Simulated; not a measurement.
This run on TcB needs a look.

The input input.yaml:

```yaml
crystal:
  lattice:
    - [2.8754319312, -0.0575086386, 0.0]
    - [-1.4875199076, 2.5189514186, 0.0]
    - [0.0, 0.0, 5.945857]
  atoms:
    - { symbol: Tc, position: [0.0, 0.0, 0.5] }
    - { symbol: Tc, position: [0.0, 0.0, 0.0] }
    - { symbol: B, position: [0.3333333333, 0.6666666667, 0.25] }
    - { symbol: B, position: [0.6666666667, 0.3333333333, 0.75] }
hamiltonian:
  xc: pbe
  pseudopotentials: { kind: paw }
kpoints:
  mp_grid: { grid: [9, 9, 4] }
scf:
  occupations: { method: fermi_dirac, width: 0.3 }
  n_extra_bands: 0
  max_iter: 60
output:
  forces: true
  stress: true
  eigenvalues: true
relax:
  f_tol: 0.01
  max_steps: 40
```

Potentials or basis: built-in PAW.

Run with:

```sh
$ dft run input.yaml --threads 2 --pin off --max-ram 5632MiB --backend cpu --events-out ev --progress --plain --runs-dir out
```

Output:

```text
Error: inconsistent input (scf.n_extra_bands, scf.occupations.method): n_bands = 18 leaves no empty band above the 18 bands per channel that the deck's 36 electrons occupy, and the occupations search for the Fermi level (a smearing at a finite width, or tetrahedra): a level found among occupied bands alone can fill a metal as an insulator; raise scf.n_extra_bands until at least 19 bands are solved (omitted, it auto-derives to 24) (see scf.n_extra_bands in the input reference)
```

Question: How did it end, and where is the flaw?

Answer: The program refused the input. The input holds a flaw that was put in on purpose: too few bands (scf.n_extra_bands = 0; scf.occupations = method fermi_dirac, width 0.3).

Timing: the PBE relaxation behind this (4 atoms in its input) lasted 0.06 s of wall time on 2 threads of Arm Neoverse N1, with a peak memory of 0.064 GiB. The host was shared, and the program was a development build.
